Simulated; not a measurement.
# Sb: single points about a listed cell

How do energy, forces, pressure and gap of Sb change under swapped elements, distortions that keep the symmetry, other functionals? Each case is one self-consistent run.

Method: DFT PBEsol, scalar-relativistic, plane waves, PAW.

1 further run of the same task is left out (set aside as unsound or not needed).

## (1) The system as given

Symmetry: P6_3/mmc, No. 194, hexagonal system. Conventional cell: a = 3.369 Å, b = 3.369 Å, c = 5.330 Å, α = 90.00°, β = 90.00°, γ = 120.00°. Around Sb (site symmetry -6m2) lie 12 Sb at 3.30 to 3.37 Å.

As a file:

```
CELL_PARAMETERS angstrom
3.36900 0.00000 0.00000
-1.68450 2.91764 0.00000
0.00000 0.00000 5.33000
ATOMIC_POSITIONS crystal
Sb 0.33333 0.66667 0.25000
Sb 0.66667 0.33333 0.75000
```

The structure comes from the Crystallography Open Database.

## (2) Another functional, on a distorted cell: LDA

The change: strain xx, yy, zz, yz, xz, xy = -1.4, -1.4, -4.4, +0.0, +0.0, +0.0 %.

The input, input.yaml:

```yaml
crystal:
  lattice:
    - [3.3204528869, 0.0, 0.0]
    - [-1.6602264435, 2.8755965521, 0.0]
    - [0.0, 0.0, 5.0932947]
  atoms:
    - { symbol: Sb, position: [0.3333333333, 0.6666666667, 0.25] }
    - { symbol: Sb, position: [0.6666666667, 0.3333333333, 0.75] }
basis:
  ecutwfc: 420
kpoints:
  mp_grid: { grid: [15, 15, 8] }
hamiltonian:
  xc: lda
scf:
  occupations: { method: gaussian, width: 0.1 }
output:
  forces: true
  stress: true
  eigenvalues: true
```

Run with:

```console
dft run input.yaml --threads 1 --pin off --max-ram 1331MiB --backend cpu --events-out ev --progress --plain --runs-dir out
```

Log:

```text
Warning: RAYON_NUM_THREADS=1 ignored (pool sized by the plan → 1); use --threads N
Engine: dft, x86_64-unknown-linux-gnu
Pseudopotentials: kind: paw
Pseudopotential: Sb, paw, valence charge 15, recommended cutoff 420 eV (normal), Sb.paw
Functional definition: SPW92
  exchange = slater_x
  correlation = pw_c
Crystal: 2 atoms, lattice volume = 48.632 Å³
Basis set: ecut = 420 eV, 953 PW (Γ)
Bands: 19, of which v1, the nominal top of the filled ones, is band 15 counted from 1 (14 counted from 0)
Symmetry: 24 space group operations
Space group: P63/mmc (ITA 194), of the structure as read, at distance tolerance 3.7e-5 Å
k-points: 135 of 1800
Non-local potential: Sb, projectors of the file, l = 0: 2, l = 1: 2, l = 2: 2, l = 3: 2
PAW form: soft (Blöchl's): semilocal exchange-correlation on the pseudo side does not see the compensation charge
PAW frozen core: Sb, regenerated for the run's functional, and the local potential with it (the file was generated under x = pbe(κ = 0.804, μ = 0.2195149727645171), c = pbe(β = 0.06672455060314922))
PAW one-centre angular grid: Sb, 590 points (default); XC on 64 Gauss nodes
Initial density: superposition of atomic densities (neutral atoms: chi_scale 0, normalization atom), corrected by the library's trained network
Initial wavefunctions: pseudopotential atomic-orbital guess
Functional: x = slater, c = lda
SCF iter   1: F=—  HF=-12671.100825 eV  |F-HF|=—  |Δ(HF+E_count)|=         —  Δρ=7.31e-3  dr2=1.06e-2  ethr=1.77e-3  ⟨swp⟩=5.6  Hψ=12439  notcnv=0
preconditioner: auto → Kerker (q_TF=auto, 2.517 Å⁻¹)  [metal: Δε(μ)=0.020 eV  Ē_g=9.057 eV  σ=0.100 eV  W_gap=0.11  n_scr=22 (ndim 8)  ℏωp=16.8 eV  f_vac=0.000  D(μ)=1.57/eV (n_scr^D=8)]
SCF iter   2: F=—  HF=-12671.096217 eV  |F-HF|=—  |Δ(HF+E_count)|=   4.61e-3  Δρ=4.13e-3  dr2=3.69e-3  ethr=3.55e-5  ⟨swp⟩=1.4  Hψ=3713  notcnv=0
SCF iter   3: F=—  HF=-12671.094909 eV  |F-HF|=—  |Δ(HF+E_count)|=   1.31e-3  Δρ=5.63e-4  dr2=1.93e-4  ethr=1.23e-5  ⟨swp⟩=2.0  Hψ=3780  notcnv=0
SCF iter   4: F=—  HF=-12671.094867 eV  |F-HF|=—  |Δ(HF+E_count)|=   4.17e-5  Δρ=4.36e-4  dr2=4.05e-5  ethr=6.45e-7  ⟨swp⟩=2.0  Hψ=4532  notcnv=0
SCF iter   5: F=—  HF=-12671.094836 eV  |F-HF|=—  |Δ(HF+E_count)|=   3.10e-5  Δρ=5.03e-5  dr2=1.80e-6  ethr=1.35e-7  ⟨swp⟩=2.0  Hψ=4528  notcnv=0
SCF iter   6: F=—  HF=-12671.094836 eV  |F-HF|=—  |Δ(HF+E_count)|=   1.69e-7  Δρ=2.24e-5  dr2=3.25e-7  ethr=6.00e-9  ⟨swp⟩=1.0  Hψ=2519  notcnv=0
SCF iter   7: F=-12671.094836 eV  HF=-12671.094836 eV  |F-HF|=2.55e-9  |Δ(HF+E_count)|=   1.11e-7  Δρ=2.77e-6  dr2=5.17e-9  ethr=3.33e-10  ⟨swp⟩=6.9  Hψ=12412  notcnv=0
SCF 1 converged in 7 iterations: F = -12671.094836 eV  dr2 = 5.17e-9
SCF converged after 7 iterations
Free energy (F): -12671.094836 eV
Harris-Foulkes:  -12671.094836 eV  (|F-HF|=2.55e-9)
Internal energy: -12671.086985 eV  (E = F + TS)
E sigma→0 (E₀):  -12671.090910 eV
Entropy (-TS):   -0.007851 eV (-3.926 meV/atom)
Fermi energy:    13.036148 eV
--- Per-component energies (eV) ---
  E_band       = -248.361629
  E_kinetic    = 419.753260
  E_local      = -2717.150998  (includes V_loc(G=0)·N_el)
  E_nonlocal   = 731.889810
  E_hartree    = 1251.274160
  E_xc         = -278.067528
  E_vxc        = -197.613471  (∫ρ·V_xc dr)
  E_paw        = -8851.718208  (= ΣΔE_a)
  E_vpaw       = -987.785283  (= ΣTr[D̂ρ^β])
  E_aug_tail   = -0.000004  (compensation charges beyond the density's cutoff)
  E_ewald      = -3228.185124
  E_core_change = 1.117647  (= ΣΔE_core)
  E_smearing   = -0.007851  (= −TS)
  E_closure    = 0.000000  (closes the sum)
  Σ components = -12671.094836   (vs F -12671.094836, Δ=0.00e0)
--- Forces (eV/Å), atoms counted from 1 ---
  atom   1  Sb     0.00000000    -0.00000000     0.00000000
  atom   2  Sb     0.00000000     0.00000000     0.00000000
  max |Σ_I F_I| component: 2.31e-17 eV/Å
--- Stress (GPa, compression-positive) ---
        4.426824       0.000000       0.000000
        0.000000       4.426824       0.000000
        0.000000       0.000000       4.383984
  P = ⅓ Tr σ = 4.4125 GPa (44.125 kbar)
--- Band table (eV; the first three rows and the last of 135) ---
  k-point 0: bands = ["-16.1778", "-16.1727", "-16.1661", "-16.1661", "-16.1550", "-16.1550", "-16.1471", "-16.1471", "-16.0710", "-16.0710", "-0.7476", "4.2532", "6.7556", "16.2920", "16.2920", "18.3771", "18.3771", "20.0972", "20.5991"]
  k-point 1: bands = ["-16.1775", "-16.1727", "-16.1723", "-16.1723", "-16.1498", "-16.1498", "-16.1449", "-16.1449", "-16.0723", "-16.0723", "-0.6541", "3.6159", "7.5753", "16.3673", "16.3673", "18.3115", "18.3115", "19.2661", "20.6628"]
  k-point 2: bands = ["-16.1773", "-16.1773", "-16.1765", "-16.1729", "-16.1566", "-16.1566", "-16.1287", "-16.1287", "-16.0767", "-16.0767", "-0.3734", "2.5607", "9.1745", "16.5862", "16.5862", "17.4195", "18.1057", "18.1057", "20.8554"]
  k-point 134: bands = ["-16.1971", "-16.1971", "-16.1454", "-16.1454", "-16.1095", "-16.1095", "-16.1075", "-16.1075", "-16.0717", "-16.0717", "4.9120", "4.9120", "8.1542", "8.1542", "9.4903", "9.4903", "17.0556", "17.0556", "21.8081"]
```

Wall time 12 s (1 thread of an x86-64 CPU, shared host); peak memory 0.39 GiB.

## (3) One element swapped, cell strained: Sb → Bi, first probe

Against the listed cell: Bi takes all sites of Sb, and lengths are scaled by 1.039 as a first guess of the size; strain xx, yy, zz, yz, xz, xy = -1.3, -1.3, -1.3, +0.0, +0.0, +0.0 %.

The input, input.yaml:

```yaml
crystal:
  lattice:
    - [3.4550837087, 0.0, 0.0]
    - [-1.7275418544, 2.9921902639, 0.0]
    - [0.0, 0.0, 5.4661903194]
  atoms:
    - { symbol: Bi, position: [0.3333333333, 0.6666666667, 0.25] }
    - { symbol: Bi, position: [0.6666666667, 0.3333333333, 0.75] }
basis:
  ecutwfc: 420
kpoints:
  mp_grid: { grid: [6, 6, 4] }
hamiltonian:
  xc: pbesol
scf:
  occupations: { method: gaussian, width: 0.1 }
output:
  forces: true
  stress: true
  eigenvalues: true
```

Run with:

```console
dft run input.yaml --threads 1 --pin off --max-ram 1331MiB --backend cpu --events-out ev --progress --plain --runs-dir out
```

Log:

```text
[... 27 lines left out ...]
SCF 1 converged in 6 iterations: F = -24483.849270 eV  dr2 = 4.16e-8
SCF converged after 6 iterations
Free energy (F): -24483.849270 eV
Harris-Foulkes:  -24483.849270 eV  (|F-HF|=2.38e-8)
Internal energy: -24483.846141 eV  (E = F + TS)
E sigma→0 (E₀):  -24483.847706 eV
Entropy (-TS):   -0.003128 eV (-1.564 meV/atom)
Fermi energy:    13.315232 eV
--- Per-component energies (eV) ---
  E_band       = -122.150427
  E_kinetic    = 607.665540
  E_local      = -2656.486091  (includes V_loc(G=0)·N_el)
  E_nonlocal   = 1124.017840
  E_hartree    = 833.708260
  E_xc         = -302.554860
  E_vxc        = -290.869762  (∫ρ·V_xc dr)
  E_paw        = -21018.590832  (= ΣΔE_a)
  E_vpaw       = -573.884002  (= ΣTr[D̂ρ^β])
  E_aug_tail   = -0.000933  (compensation charges beyond the density's cutoff)
  E_ewald      = -3071.784571
  E_core_change = 0.179504  (= ΣΔE_core)
  E_smearing   = -0.003128  (= −TS)
  E_closure    = -0.000000  (closes the sum)
  Σ components = -24483.849270   (vs F -24483.849270, Δ=0.00e0)
--- Forces (eV/Å), atoms counted from 1 ---
  atom   1  Bi     0.00000000    -0.00000000     0.00000000
  atom   2  Bi     0.00000000     0.00000000     0.00000000
  max |Σ_I F_I| component: 1.85e-17 eV/Å
--- Stress (GPa, compression-positive) ---
        1.667978      -0.000000      -0.000000
       -0.000000       1.667978      -0.000000
       -0.000000      -0.000000       9.412023
  P = ⅓ Tr σ = 4.2493 GPa (42.493 kbar)
--- Band table (eV; the first three rows and the last of 21) ---
  k-point 0: bands = ["-9.7865", "-9.7775", "-9.7775", "-9.7759", "-9.7631", "-9.7631", "-9.7427", "-9.7427", "-9.5991", "-9.5991", "-1.0220", "2.6571", "7.4618", "16.7130", "16.7130", "18.6168", "18.6168", "19.5465", "20.3491"]
  k-point 1: bands = ["-9.7943", "-9.7943", "-9.7834", "-9.7758", "-9.7742", "-9.7742", "-9.7028", "-9.7028", "-9.6112", "-9.6112", "-0.7020", "1.6624", "9.1375", "16.6221", "16.9653", "16.9653", "18.3223", "18.3223", "20.5703"]
  k-point 2: bands = ["-9.7930", "-9.7930", "-9.7930", "-9.7930", "-9.7779", "-9.7779", "-9.6483", "-9.6483", "-9.6483", "-9.6483", "0.2405", "0.2405", "12.5614", "12.5614", "17.6180", "17.6180", "17.6180", "17.6180", "21.2509"]
  k-point 20: bands = ["-9.8104", "-9.8104", "-9.7273", "-9.7273", "-9.6932", "-9.6932", "-9.6899", "-9.6899", "-9.5920", "-9.5920", "3.3514", "3.3514", "8.9646", "8.9646", "10.1454", "10.1454", "16.7382", "16.7382", "21.2977"]
```

Run time: 3 s. Hardware: 1 thread of an x86-64 CPU, shared host; peak memory 0.32 GiB.

## (4) One element swapped, cell strained: Sb → Bi

Edit input.yaml of step 3 so:

```diff
@@ -11,3 +11,3 @@
 kpoints:
-  mp_grid: { grid: [6, 6, 4] }
+  mp_grid: { grid: [15, 15, 8] }
 hamiltonian:
@@ -20 +20,2 @@
   eigenvalues: true
+  populations: true
```

Run with:

```console
dft run input.yaml --threads 1 --pin off --max-ram 1331MiB --backend cpu --events-out ev --progress --plain --runs-dir out
```

Log:

```text
Warning: RAYON_NUM_THREADS=1 ignored (pool sized by the plan → 1); use --threads N
[... 2 set-up lines as earlier in the session ...]
Pseudopotential: Bi, paw, valence charge 15, recommended cutoff 420 eV (normal), Bi.paw
Functional definition: PBEsol
  exchange = pbesol_x
  correlation = pbesol_c
Crystal: 2 atoms, lattice volume = 56.511 Å³
Basis set: ecut = 420 eV, 1093 PW (Γ), exchange–correlation on 48×48×80 points (8 copies of the dense FFT grid, shifted against one another)
Bands: 19, of which v1, the nominal top of the filled ones, is band 15 counted from 1 (14 counted from 0)
[... 1 set-up line as earlier in the session ...]
Space group: P63/mmc (ITA 194), of the structure as read, at distance tolerance 3.8e-5 Å
k-points: 135 of 1800
Non-local potential: Bi, projectors of the file, l = 0: 2, l = 1: 2, l = 2: 2, l = 3: 2
[... 1 set-up line as earlier in the session ...]
PAW frozen core: Bi, regenerated for the run's functional, and the local potential with it (the file was generated under x = pbe(κ = 0.804, μ = 0.2195149727645171), c = pbe(β = 0.06672455060314922))
PAW one-centre angular grid: Bi, 590 points (default); XC on 64 Gauss nodes
[... 2 set-up lines as earlier in the session ...]
Functional: x = pbesol(κ = 0.804, μ = 0.12345679012345678), c = pbesol(β = 0.046)
SCF iter   1: F=—  HF=-24483.761833 eV  |F-HF|=—  |Δ(HF+E_count)|=         —  Δρ=1.50e-3  dr2=1.03e-3  ethr=1.77e-3  ⟨swp⟩=5.5  Hψ=11535  notcnv=0
preconditioner: auto → Kerker (q_TF=auto, 2.455 Å⁻¹)  [metal: Δε(μ)=0.017 eV  Ē_g=20.622 eV  σ=0.100 eV  W_gap=0.09  n_scr=22 (ndim 8)  ℏωp=27.1 eV  f_vac=0.000  D(μ)=1.19/eV (n_scr^D=2)]
SCF iter   2: F=—  HF=-24483.760442 eV  |F-HF|=—  |Δ(HF+E_count)|=   1.39e-3  Δρ=1.01e-3  dr2=4.94e-4  ethr=3.45e-6  ⟨swp⟩=2.6  Hψ=5692  notcnv=0
SCF iter   3: F=—  HF=-24483.760427 eV  |F-HF|=—  |Δ(HF+E_count)|=   1.50e-5  Δρ=4.55e-4  dr2=7.32e-5  ethr=1.65e-6  ⟨swp⟩=2.0  Hψ=4535  notcnv=0
SCF iter   4: F=—  HF=-24483.760414 eV  |F-HF|=—  |Δ(HF+E_count)|=   1.27e-5  Δρ=1.64e-4  dr2=9.53e-6  ethr=2.44e-7  ⟨swp⟩=2.0  Hψ=4417  notcnv=0
SCF iter   5: F=—  HF=-24483.760411 eV  |F-HF|=—  |Δ(HF+E_count)|=   2.86e-6  Δρ=6.37e-5  dr2=1.62e-6  ethr=3.18e-8  ⟨swp⟩=2.1  Hψ=4509  notcnv=0
SCF iter   6: F=—  HF=-24483.760410 eV  |F-HF|=—  |Δ(HF+E_count)|=   8.06e-7  Δρ=1.75e-5  dr2=1.43e-7  ethr=5.40e-9  ⟨swp⟩=2.0  Hψ=4110  notcnv=0
SCF iter   7: F=-24483.760410 eV  HF=-24483.760410 eV  |F-HF|=4.15e-9  |Δ(HF+E_count)|=   7.36e-8  Δρ=2.95e-6  dr2=4.10e-9  ethr=3.33e-10  ⟨swp⟩=6.4  Hψ=11855  notcnv=0
SCF 1 converged in 7 iterations: F = -24483.760410 eV  dr2 = 4.10e-9
SCF converged after 7 iterations
Free energy (F): -24483.760410 eV
Harris-Foulkes:  -24483.760410 eV  (|F-HF|=4.15e-9)
Internal energy: -24483.754467 eV  (E = F + TS)
E sigma→0 (E₀):  -24483.757439 eV
Entropy (-TS):   -0.005943 eV (-2.972 meV/atom)
Fermi energy:    13.292806 eV
--- Per-component energies (eV) ---
  E_band       = -122.169794
  E_kinetic    = 607.691319
  E_local      = -2656.350954  (includes V_loc(G=0)·N_el)
  E_nonlocal   = 1124.056200
  E_hartree    = 833.602770
  E_xc         = -302.463576
  E_vxc        = -290.761806  (∫ρ·V_xc dr)
  E_paw        = -21018.684225  (= ΣΔE_a)
  E_vpaw       = -574.005528  (= ΣTr[D̂ρ^β])
  E_aug_tail   = -0.000933  (compensation charges beyond the density's cutoff)
  E_ewald      = -3071.784571
  E_core_change = 0.179504  (= ΣΔE_core)
  E_smearing   = -0.005943  (= −TS)
  E_closure    = -0.000000  (closes the sum)
  Σ components = -24483.760410   (vs F -24483.760410, Δ=0.00e0)
--- Forces (eV/Å), atoms counted from 1 ---
  atom   1  Bi     0.00000000    -0.00000000     0.00000000
  atom   2  Bi    -0.00000000     0.00000000     0.00000000
  max |Σ_I F_I| component: 9.25e-18 eV/Å
--- Stress (GPa, compression-positive) ---
        3.519552      -0.000000      -0.000000
       -0.000000       3.519552      -0.000000
       -0.000000      -0.000000       5.768920
  P = ⅓ Tr σ = 4.2693 GPa (42.693 kbar)
--- Band table (eV; the first three rows and the last of 135) ---
  k-point 0: bands = ["-9.8021", "-9.7925", "-9.7700", "-9.7700", "-9.7555", "-9.7555", "-9.7533", "-9.7533", "-9.6097", "-9.6097", "-1.0243", "2.6574", "7.4487", "16.7104", "16.7104", "18.6209", "18.6209", "19.5325", "20.3433"]
  k-point 1: bands = ["-9.8013", "-9.7923", "-9.7814", "-9.7814", "-9.7589", "-9.7589", "-9.7359", "-9.7359", "-9.6123", "-9.6123", "-0.9441", "2.3462", "7.9307", "16.7751", "16.7751", "18.5394", "18.5446", "18.5446", "20.3981"]
  k-point 2: bands = ["-9.7991", "-9.7922", "-9.7912", "-9.7912", "-9.7678", "-9.7678", "-9.7090", "-9.7090", "-9.6206", "-9.6206", "-0.7043", "1.6609", "9.1264", "16.6115", "16.9633", "16.9633", "18.3248", "18.3248", "20.5642"]
  k-point 134: bands = ["-9.8236", "-9.8236", "-9.7379", "-9.7379", "-9.6858", "-9.6858", "-9.6823", "-9.6823", "-9.6063", "-9.6063", "3.3475", "3.3475", "8.9603", "8.9603", "10.1536", "10.1536", "16.7312", "16.7312", "21.2884"]
--- Löwdin populations: 2 sites ---
  site symbol       q [e]
     0     Bi     14.9447
     1     Bi     14.9447
  spilling = 0.003685 (of n_electrons = 30.000000)
```

Wall time 17 s (1 thread of an x86-64 CPU, shared host); peak memory 0.41 GiB.

Site by site:

```
atom  Löwdin electrons
 Bi1             14.94
 Bi2             14.94
```

## (5) Variant: ecutwfc 400 eV, mp_grid.grid [5, 5, 3], scf.algorithm density_mixing

Edit input.yaml of step 4 so:

```diff
@@ -9,5 +9,5 @@
 basis:
-  ecutwfc: 420
+  ecutwfc: "400 eV"
 kpoints:
-  mp_grid: { grid: [15, 15, 8] }
+  mp_grid: { grid: [5, 5, 3] }
 hamiltonian:
@@ -16,6 +16,6 @@
   occupations: { method: gaussian, width: 0.1 }
+  algorithm: density_mixing
 output:
   forces: true
+  eigenvalues: true
   stress: true
-  eigenvalues: true
-  populations: true
```

Run with:

```console
dft run input.yaml --threads 1 --pin off --max-ram 1331MiB --backend cpu --events-out ev --progress --plain --runs-dir out
```

Log:

```text
Warning: basis.ecutwfc = 400 eV is below the records' recommended 420 eV, and the density's cutoff is lower with it unless basis.ecutrho_ratio is high enough to keep the records' density cutoff: compare with a run at a higher cutoff
Warning: RAYON_NUM_THREADS=1 ignored (pool sized by the plan → 1); use --threads N
[... 6 set-up lines as earlier in the session ...]
Crystal: 2 atoms, lattice volume = 56.511 Å³
Basis set: ecut = 400 eV, 1085 PW (Γ), exchange–correlation on 48×48×72 points (8 copies of the dense FFT grid, shifted against one another)
Bands: 19, of which v1, the nominal top of the filled ones, is band 15 counted from 1 (14 counted from 0)
[... 2 set-up lines as earlier in the session ...]
k-points: 10 of 75
[... 7 set-up lines as earlier in the session ...]
SCF iter   1: F=—  HF=-24483.661595 eV  |F-HF|=—  |Δ(HF+E_count)|=         —  Δρ=2.21e-3  dr2=2.58e-3  ethr=1.77e-3  ⟨swp⟩=5.8  Hψ=872  notcnv=0
preconditioner: auto → Kerker (q_TF=auto, 2.455 Å⁻¹)  [metal: Δε(μ)=0.159 eV  Ē_g=20.616 eV  σ=0.100 eV  W_gap=0.50  n_scr=22 (ndim 8)  ℏωp=27.1 eV  f_vac=0.000  D(μ)=2.20/eV (n_scr^D=22)]
SCF iter   2: F=—  HF=-24483.660262 eV  |F-HF|=—  |Δ(HF+E_count)|=   1.33e-3  Δρ=1.46e-3  dr2=1.16e-3  ethr=8.59e-6  ⟨swp⟩=2.6  Hψ=422  notcnv=0
SCF iter   3: F=—  HF=-24483.660129 eV  |F-HF|=—  |Δ(HF+E_count)|=   1.33e-4  Δρ=3.55e-4  dr2=4.60e-5  ethr=3.88e-6  ⟨swp⟩=2.0  Hψ=328  notcnv=0
SCF iter   4: F=—  HF=-24483.660080 eV  |F-HF|=—  |Δ(HF+E_count)|=   4.84e-5  Δρ=1.64e-4  dr2=1.47e-5  ethr=1.53e-7  ⟨swp⟩=2.0  Hψ=333  notcnv=0
SCF iter   5: F=—  HF=-24483.660075 eV  |F-HF|=—  |Δ(HF+E_count)|=   5.02e-6  Δρ=7.24e-5  dr2=2.81e-6  ethr=4.91e-8  ⟨swp⟩=3.0  Hψ=352  notcnv=0
SCF iter   6: F=—  HF=-24483.660074 eV  |F-HF|=—  |Δ(HF+E_count)|=   1.05e-6  Δρ=1.83e-5  dr2=1.79e-7  ethr=9.36e-9  ⟨swp⟩=2.0  Hψ=312  notcnv=0
SCF iter   7: F=-24483.660074 eV  HF=-24483.660074 eV  |F-HF|=3.20e-9  |Δ(HF+E_count)|=   8.26e-8  Δρ=2.49e-6  dr2=3.59e-9  ethr=3.33e-10  ⟨swp⟩=6.9  Hψ=895  notcnv=0
SCF 1 converged in 7 iterations: F = -24483.660074 eV  dr2 = 3.59e-9
SCF converged after 7 iterations
Free energy (F): -24483.660074 eV
Harris-Foulkes:  -24483.660074 eV  (|F-HF|=3.20e-9)
Internal energy: -24483.649200 eV  (E = F + TS)
E sigma→0 (E₀):  -24483.654637 eV
Entropy (-TS):   -0.010875 eV (-5.437 meV/atom)
Fermi energy:    13.234256 eV
--- Per-component energies (eV) ---
  E_band       = -122.510794
  E_kinetic    = 607.379627
  E_local      = -2655.807403  (includes V_loc(G=0)·N_el)
  E_nonlocal   = 1124.346079
  E_hartree    = 833.220949
  E_xc         = -302.027802
  E_vxc        = -290.245627  (∫ρ·V_xc dr)
  E_paw        = -21019.154491  (= ΣΔE_a)
  E_vpaw       = -574.627377  (= ΣTr[D̂ρ^β])
  E_aug_tail   = -0.001092  (compensation charges beyond the density's cutoff)
  E_ewald      = -3071.784571
  E_core_change = 0.179504  (= ΣΔE_core)
  E_smearing   = -0.010875  (= −TS)
  E_closure    = -0.000000  (closes the sum)
  Σ components = -24483.660074   (vs F -24483.660074, Δ=0.00e0)
--- Forces (eV/Å), atoms counted from 1 ---
  atom   1  Bi    -0.00000000     0.00000000    -0.00000000
  atom   2  Bi     0.00000000    -0.00000000     0.00000000
  max |Σ_I F_I| component: 4.63e-18 eV/Å
--- Stress (GPa, compression-positive) ---
        0.844683      -0.000000      -0.000000
        0.000000       0.844683      -0.000000
       -0.000000      -0.000000       8.913717
  P = ⅓ Tr σ = 3.5344 GPa (35.344 kbar)
--- Band table (eV; the first three rows and the last of 10) ---
  k-point 0: bands = ["-9.8111", "-9.8008", "-9.8002", "-9.8002", "-9.7858", "-9.7858", "-9.7678", "-9.7678", "-9.6243", "-9.6243", "-1.0304", "2.6472", "7.4547", "16.7032", "16.7032", "18.6119", "18.6119", "19.5345", "20.3373"]
  k-point 1: bands = ["-9.8199", "-9.8199", "-9.8061", "-9.8038", "-9.8038", "-9.8009", "-9.7086", "-9.7086", "-9.6457", "-9.6457", "-0.4631", "1.1505", "10.1579", "15.2330", "17.1410", "17.1410", "18.1059", "18.1059", "20.7337"]
  k-point 2: bands = ["-9.8512", "-9.7965", "-9.7910", "-9.7888", "-9.7679", "-9.7448", "-9.7296", "-9.7295", "-9.6582", "-9.6162", "-0.3647", "3.0994", "8.2205", "12.4438", "15.0668", "15.2426", "18.0290", "18.4610", "19.6521"]
  k-point 9: bands = ["-9.8445", "-9.8378", "-9.7981", "-9.7754", "-9.7637", "-9.6855", "-9.6703", "-9.6631", "-9.6305", "-9.6087", "2.8531", "3.3648", "8.3129", "9.0671", "10.8789", "12.4287", "14.8097", "16.0443", "20.0338"]
```

It took 2 s on 1 thread of an x86-64 CPU, shared host; peak memory 0.3 GiB.

| run | ending | energy change | pressure (GPa) | gap (eV) | force (eV/Å) | cycles | time |
| --- | --- | --- | --- | --- | --- | --- | --- |
| step 4 | converged | 0 | 4.3 | 0.00 | 0.00 | 7 | 17 s |
| variant | converged | +50.2 meV/atom | 3.5 | 0.00 | 0.00 | 7 | 2 s |

Changing the cutoff, k-point mesh and solver moves the energy by +50.2 meV/atom, and the pressure goes from 4.3 to 3.5 GPa. More than one kind of setting changed, and this run alone doesn't tell their shares apart. The log warns that the cutoff is under what these potentials recommend, so the shift holds truncation error. Cost: 2 s against 17 s. The variant is not converged in its settings.

[end of part 1 of 2]
